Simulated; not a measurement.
# CH₄AlClFSb: single points with varied inputs, part 2 of 2

Gaussian basis; the settings change from run to run. The steps go on from the part before.

## Step 7: PBE-QIDH/def2-mTZVPP

Options: finite nuclei.

Contents of in.yaml:

```yaml
crystal:
  periodic: [false, false, false]
  atoms:
    - {symbol: F, position_ang: [0.514614, -2.243971, -0.788107]}
    - {symbol: Al, position_ang: [0.301757, -0.776900, -0.053562]}
    - {symbol: Sb, position_ang: [2.414165, 0.730156, 0.380591]}
    - {symbol: C, position_ang: [-1.505587, -0.381037, 0.561344]}
    - {symbol: Cl, position_ang: [-1.624053, 0.394068, -1.114589]}
    - {symbol: H, position_ang: [1.379549, 2.090472, 0.439367]}
    - {symbol: H, position_ang: [2.590460, 0.886335, -1.311657]}
    - {symbol: H, position_ang: [-2.267980, -1.155794, 0.593126]}
    - {symbol: H, position_ang: [-1.714425, 0.410372, 1.276386]}
basis:
  gaussian: {orbitals: def2-mTZVPP, nuclear_model: gaussian}
hamiltonian: {xc: {name: PBE-QIDH}}
```

Started as:

```bash
$ dft run in.yaml --threads 4 --pin off --events-out ev --progress --plain --max-ram 10444MiB
```

Output:

```text
Functional definition: PBE-QIDH
  name "PBE-QIDH"
  cite "Brémond, Sancho-García, Pérez-Jiménez & Adamo, J. Chem. Phys. 141, 031101 (2014) doi:10.1063/1.4890314"
  cite "Perdew, Burke & Ernzerhof, Phys. Rev. Lett. 77, 3865 (1996) doi:10.1103/PhysRevLett.77.3865"
  parameter a = 3^(-1/3)
  parameter c = 1/3
  exchange = (1 - a)*pbe_x + a*exact_x
  correlation = (1 - c)*pbe_c + c*(mp2_os + mp2_ss)
1423 factors; integrals over basis functions are off by at most 9.9e-4 eV
mean field evaluation 1: about -29445.6645 eV, gradient 3.8e1 eV
mean field evaluation 2: about -29445.7343 eV, gradient 3.8e1 eV
mean field evaluation 4: about -29448.4052 eV, gradient 2.5e0 eV
mean field evaluation 8: about -29448.4293 eV, gradient 3.4e-1 eV
mean field evaluation 16: about -29448.4296 eV, gradient 8.8e-5 eV
mean field -29448.42963620 eV, -1082.2098282678 hartree, gradient 7.1e-6 eV, S^2 0.000000; 0 other end points of the search recorded, 0 dependent functions left out
16 core orbitals not correlated: weight in the atoms' cores, before any rotation towards them, 1.000 or more for the frozen orbitals, at most 0.000 for the correlated occupied ones
reference -29448.42965050 eV, -1082.2098287934 hartree; 20, 20 occupied and 112, 112 virtual orbitals, 1423 factors
second order -22.65327937 eV of doubles, -0.00000000 eV of singles
Total energy: -29455.98074362 eV, -1082.4873263473 hartree
```

Run time: 1.1 s. Hardware: 4 threads of AMD EPYC 9R05, shared host; peak memory 0.41 GiB.

## Step 8: B97M-V/def2-TZVPD

Edit in.yaml of step 7 so:

```diff
@@ -13,3 +13,4 @@
 basis:
-  gaussian: {orbitals: def2-mTZVPP, nuclear_model: gaussian}
-hamiltonian: {xc: {name: PBE-QIDH}}
+  gaussian: {orbitals: def2-TZVPD}
+hamiltonian: {xc: {name: B97M-V}}
+output: {forces: true}
```

Launched as before.

Output:

```text
Functional definition: B97M-V
  name "B97M-V"
  cite "Mardirossian & Head-Gordon, J. Chem. Phys. 142, 074111 (2015) doi:10.1063/1.4907719"
  cite "Becke, J. Chem. Phys. 107, 8554 (1997) doi:10.1063/1.475007"
  cite "Vydrov & Van Voorhis, J. Chem. Phys. 133, 244103 (2010) doi:10.1063/1.3521275"
  # Of w^i u^j: cxij and so on, Table III.
  parameter cx00 = 1.000
  parameter cx01 = 1.308
  parameter cx02 = 1.901
  parameter cx10 = 0.416
  parameter cx11 = 3.070
  parameter css00 = 1.000
  parameter css02 = -1.855
  parameter css10 = -5.668
  parameter css32 = -20.497
  parameter css42 = -20.364
  parameter cos00 = 1.000
  parameter cos01 = 1.573
  parameter cos03 = -6.298
  parameter cos10 = 2.535
  parameter cos32 = -6.427
  parameter b = 6.0
  parameter c = 0.01
  gx(w, u) = cx00 + cx01*u + cx02*u^2 + (cx10 + cx11*u)*w
  gss(w, u) = css00 + css02*u^2 + css10*w + (css32*w^3 + css42*w^4)*u^2
  gos(w, u) = cos00 + cos01*u + cos03*u^3 + cos10*w + cos32*w^3*u^2
  exchange = spin_sum(e_x_unif_s*gx(b97_w, b97_u_x))
  correlation = spin_sum(e_c_pw_mod_same_spin*gss(b97_w, b97_u_same))
      + integral(e_c_pw_mod_opposite_spin*gos(b97_w_opposite, b97_u_opposite)) + vv10(b, c)
1532 factors; their error is unknown
mean field evaluation 1: about -29466.9467 eV, gradient 6.3e1 eV
mean field evaluation 2: about -29446.7461 eV, gradient 1.1e2 eV
mean field evaluation 4: about -29475.0653 eV, gradient 9.6e0 eV
mean field evaluation 8: about -29475.2559 eV, gradient 2.2e-1 eV
mean field evaluation 16: about -29475.2313 eV, gradient 4.2e-3 eV
mean field -29475.23131906 eV, -1083.1947719461 hartree, gradient 4.5e-5 eV, S^2 0.000000; 0 other end points of the search recorded, 0 dependent functions left out
the calculation of the forces begins
reference -29475.23141328 eV, -1083.1947754087 hartree; 36, 36 occupied and 222, 222 virtual orbitals, 1532 factors
Total energy: -29475.23141328 eV, -1083.1947754087 hartree
Atom 0 at     0.514614    -2.243971    -0.788107 Å, force    -0.036626     0.145584     0.069485 eV/Å
Atom 1 at     0.301757    -0.776900    -0.053562 Å, force    -0.093511    -0.176567    -0.072073 eV/Å
Atom 2 at     2.414165     0.730156     0.380591 Å, force     0.143048    -0.048536     0.109402 eV/Å
Atom 3 at    -1.505587    -0.381037     0.561344 Å, force    -0.002599    -0.129301     0.260512 eV/Å
Atom 4 at    -1.624053     0.394068    -1.114589 Å, force    -0.021087     0.056943    -0.147550 eV/Å
Atom 5 at     1.379549     2.090472     0.439367 Å, force    -0.070947     0.107534     0.020965 eV/Å
Atom 6 at     2.590460     0.886335    -1.311657 Å, force     0.032092     0.009923    -0.120412 eV/Å
Atom 7 at    -2.267980    -1.155794     0.593126 Å, force     0.078443     0.166377     0.003564 eV/Å
Atom 8 at    -1.714425     0.410372     1.276386 Å, force    -0.028812    -0.131959    -0.123891 eV/Å
Dipole moment:    -0.172664     0.168971     0.411483 e Å
```

Wall time 3.9 s (4 threads of AMD EPYC 9R05, shared host); peak memory 0.54 GiB.

Largest force 0.291 eV/Å, dipole 2.29 D.

## Step 9: revPBE/def2-mTZVPP

Set apart from the defaults: charge +1, multiplicity 2, restricted open-shell orbitals, the search for lower states set to full.

Edit in.yaml of step 8 so:

```diff
@@ -13,4 +13,6 @@
 basis:
-  gaussian: {orbitals: def2-TZVPD}
-hamiltonian: {xc: {name: B97M-V}}
-output: {forces: true}
+  gaussian: {orbitals: def2-mTZVPP}
+total_charge: 1
+magnetization: {spin_polarized: false, initial_magnetization: 1}
+hamiltonian: {xc: {name: revPBE}}
+scf: {lower_state_search: full}
```

Same command.

Output:

```text
Functional definition: revPBE
  name "revPBE"
  cite "Zhang & Yang, Phys. Rev. Lett. 80, 890 (1998) doi:10.1103/PhysRevLett.80.890"
  cite "Perdew, Burke & Ernzerhof, Phys. Rev. Lett. 77, 3865 (1996) doi:10.1103/PhysRevLett.77.3865"
  parameter kappa = 1.245
  parameter beta = 0.06672455060314922
  exchange = pbe_x(kappa = kappa, mu = beta*pi^2/3)
  correlation = pbe_c(beta = beta)
1433 factors; their error is unknown
mean field evaluation 1: about -29449.3582 eV, gradient 9.6e1 eV
mean field evaluation 2: about -29065.5751 eV, gradient 2.7e2 eV
mean field evaluation 4: about -29466.3117 eV, gradient 2.5e1 eV
mean field evaluation 8: about -29467.9540 eV, gradient 3.1e0 eV
mean field evaluation 16: about -29467.9774 eV, gradient 2.2e-2 eV
mean field evaluation 32: about -29291.4593 eV, gradient 2.8e2 eV
mean field evaluation 64: about -29434.3500 eV, gradient 1.0e2 eV
mean field evaluation 96: about -29324.2579 eV, gradient 2.7e2 eV
mean field evaluation 128: about -29291.4994 eV, gradient 2.8e2 eV
mean field evaluation 160: about -29316.9410 eV, gradient 2.7e2 eV
mean field evaluation 192: about -29467.9774 eV, gradient 7.6e-2 eV
mean field evaluation 224: about -29467.9774 eV, gradient 4.1e-3 eV
mean field evaluation 256: about -29467.9774 eV, gradient 4.0e-4 eV
mean field evaluation 288: about -29467.9773 eV, gradient 1.2e-1 eV
mean field evaluation 320: about -29467.9774 eV, gradient 1.5e-3 eV
mean field evaluation 352: about -29467.9774 eV, gradient 2.0e-5 eV
mean field -29467.97741497 eV, -1082.9281958878 hartree, gradient 2.2e-5 eV, S^2 0.750000; 15 other end points of the search recorded, 0 dependent functions left out
reference -29467.97747593 eV, -1082.9281981278 hartree; 36, 35 occupied and 112, 113 virtual orbitals, 1433 factors
Total energy: -29467.97747593 eV, -1082.9281981278 hartree
```

It took 6 s on 4 threads of AMD EPYC 9R05, shared host; peak memory 0.44 GiB.

## Step 10: rPW86-PBE/def2-mTZVP

Edit in.yaml of step 9 so:

```diff
@@ -13,6 +13,4 @@
 basis:
-  gaussian: {orbitals: def2-mTZVPP}
-total_charge: 1
-magnetization: {spin_polarized: false, initial_magnetization: 1}
-hamiltonian: {xc: {name: revPBE}}
-scf: {lower_state_search: full}
+  gaussian: {orbitals: def2-mTZVP}
+hamiltonian: {xc: {name: rPW86-PBE}}
+output: {forces: true}
```

Launched as before.

Output:

```text
Functional definition: rPW86-PBE
  name "rPW86-PBE"
  cite "Murray, Lee & Langreth, J. Chem. Theory Comput. 5, 2754 (2009) doi:10.1021/ct900365q"
  cite "Perdew, Burke & Ernzerhof, Phys. Rev. Lett. 77, 3865 (1996) doi:10.1103/PhysRevLett.77.3865"
  parent pbe
  exchange = rpw86_x
  correlation = pbe_c
1335 factors; their error is unknown
mean field evaluation 1: about -29499.6638 eV, gradient 7.6e1 eV
mean field evaluation 2: about -29459.5630 eV, gradient 1.5e2 eV
mean field evaluation 4: about -29510.4638 eV, gradient 1.9e1 eV
mean field evaluation 8: about -29511.1772 eV, gradient 2.9e-1 eV
mean field evaluation 16: about -29511.1331 eV, gradient 2.0e-3 eV
mean field -29511.13307321 eV, -1084.5141370762 hartree, gradient 2.4e-5 eV, S^2 0.000000; 0 other end points of the search recorded, 0 dependent functions left out
the calculation of the forces begins
reference -29511.13319857 eV, -1084.5141416828 hartree; 36, 36 occupied and 94, 94 virtual orbitals, 1335 factors
Total energy: -29511.13319857 eV, -1084.5141416828 hartree
Atom 0 at     0.514614    -2.243971    -0.788107 Å, force     0.106316    -0.750854    -0.370250 eV/Å
Atom 1 at     0.301757    -0.776900    -0.053562 Å, force     0.099764     0.383988     0.367765 eV/Å
Atom 2 at     2.414165     0.730156     0.380591 Å, force     0.485518    -0.204996     0.454094 eV/Å
Atom 3 at    -1.505587    -0.381037     0.561344 Å, force    -0.101817    -0.259407     0.661358 eV/Å
Atom 4 at    -1.624053     0.394068    -1.114589 Å, force    -0.266937     0.481044    -0.916695 eV/Å
Atom 5 at     1.379549     2.090472     0.439367 Å, force    -0.233619     0.331152    -0.006095 eV/Å
Atom 6 at     2.590460     0.886335    -1.311657 Å, force     0.041805     0.066022    -0.399064 eV/Å
Atom 7 at    -2.267980    -1.155794     0.593126 Å, force    -0.085411    -0.087526     0.071863 eV/Å
Atom 8 at    -1.714425     0.410372     1.276386 Å, force    -0.045618     0.040576     0.137024 eV/Å
Dipole moment:    -0.180515     0.191859     0.411442 e Å
```

It took 1.1 s on 4 threads of AMD EPYC 9R05, shared host; peak memory 0.26 GiB.

Largest force 1.069 eV/Å, dipole 2.35 D.

## Step 11: The runs in one table

```csv
level,charge,multiplicity,geometry,functions,energy (eV),time
B2GP-PLYP/def2-mTZVP,-1,2,relaxed,130,-29456.059,6.5 s
BLYP/def2-mTZVPP,1,2,relaxed,148,-29469.541,1.2 s
r2SCAN50/def2-TZVP,-1,2,relaxed,210,-29476.805,6.5 s
PBEsol/def2-TZVP,0,1,scaled,210,-29414.605,0.65 s
HF/def2-mTZVP,-1,2,relaxed,130,-29399.085,4.4 s
PBE-QIDH/def2-mTZVPP,0,1,relaxed,148,-29455.981,1.1 s
B97M-V/def2-TZVPD,0,1,relaxed,258,-29475.231,3.9 s
revPBE/def2-mTZVPP,1,2,relaxed,148,-29467.977,6 s
rPW86-PBE/def2-mTZVP,0,1,relaxed,130,-29511.133,1.1 s
```

## Step 12: Outcome

The summary covers parts 1 to 2.

| quantity | value |
| --- | --- |
| runs | 9 |
| quickest | PBEsol/def2-TZVP, 0.65 s |
| slowest | B2GP-PLYP/def2-mTZVP, 6.5 s |
| spread of total energies, same state and geometry | 55.2 eV |
| dipole, same state and geometry | 2.29 to 2.35 D |

What this shows: B2GP-PLYP/def2-mTZVP took 10 times as long as PBEsol/def2-TZVP. The jobs differ in tasks and options as well as level. The totals spread over 55 eV; they can't be compared across methods or bases. At the PBE0-D4/def2-TZVP geometry and in the same state, the sound runs without point charges leave forces up to 1.07 eV/Å (rPW86-PBE/def2-mTZVP).
